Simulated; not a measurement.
**CdPbS2 under changes of volume**

One of the cells (23.851 Å³/atom); the others are scaled copies at fixed shape and fractional positions:

```
Pb Cd S
1.0
     2.03929    1.17738    6.62259
    -2.03929    1.17738    6.62259
     0.00000   -2.35477    6.62259
Pb Cd S
1 1 2
Direct
  0.50000 0.50000 0.50000
  0.00000 0.00000 0.00000
  0.25872 0.25872 0.25872
  0.74128 0.74128 0.74128
```

The cell comes from a database or a generator and needn't be the stable form of this composition.

```yaml
Program: an electronic-structure code
Functional: PBEsol
Potentials_or_basis: all-electron LAPW, scalar-relativistic
Cutoff: 200 eV (chosen from the basis error)
Basis_error_allowed: 0.001 eV/atom
k_mesh: 8 × 8 × 8
Occupations: fermi-dirac, width 0.05 eV
Spin: no spin polarisation
```

| volume (Å³/atom) | energy over the lowest point (meV/atom) | pressure (GPa) | gap on the mesh (eV) | largest force (eV/Å) |
| --- | --- | --- | --- | --- |
| 22.420 | 0.00 | 0.4 | 0.77 | 0.056 |
| 22.897 | 1.16 | -1.1 | 0.81 | 0.050 |
| 23.374 | ? | ? | ? | ? |
| 23.851 | 15.36 | -3.6 | 0.88 | 0.038 |
| 24.329 | 27.53 | -4.6 | 0.90 | 0.031 |
| 24.806 | 42.58 | -5.5 | 0.93 | 0.025 |
| 25.283 | 60.18 | -6.3 | 0.95 | 0.018 |

Problem. What does the run at 23.374 Å³/atom give?

Solution. Energy over the lowest point 6.43 meV/atom; pressure -2.4 GPa; gap on the mesh 0.84 eV; largest force 0.044 eV/Å.

Worked out: A Birch-Murnaghan fit of order 3 (a polynomial in V^(-2/3)) to the other rows has its minimum at 22.53 Å³/atom with B0 = V·E''(V) = 71 GPa and B' = 4.6 at fixed shape and positions, which overstates the stiffness. It gives 6.43 meV/atom at 23.374 Å³/atom, against the run's 6.43, and -dE/dV = -2.4 GPa, against -2.4. A parabola through the other rows of the gap, of slope 1.64 eV per unit of ln V there, gives 0.85 eV, against the run's 0.84.

Energies are extrapolated to zero smearing.

Caveats: spin-orbit coupling is left out, which as a rule narrows the gap of such compounds by several tenths of an eV.

A mesh can miss the band edges.

Run times: 7 timed runs behind this (PBEsol single point; inputs of 4 atoms) took 26 s of wall time each, on 2 threads of Arm Neoverse V2. Launch command: `dft run input.yaml --threads 2 --pin off --max-ram 8192MiB --backend cpu --events-out ev --progress --plain --runs-dir out`. The hosts were shared with other jobs. The program was a development build.
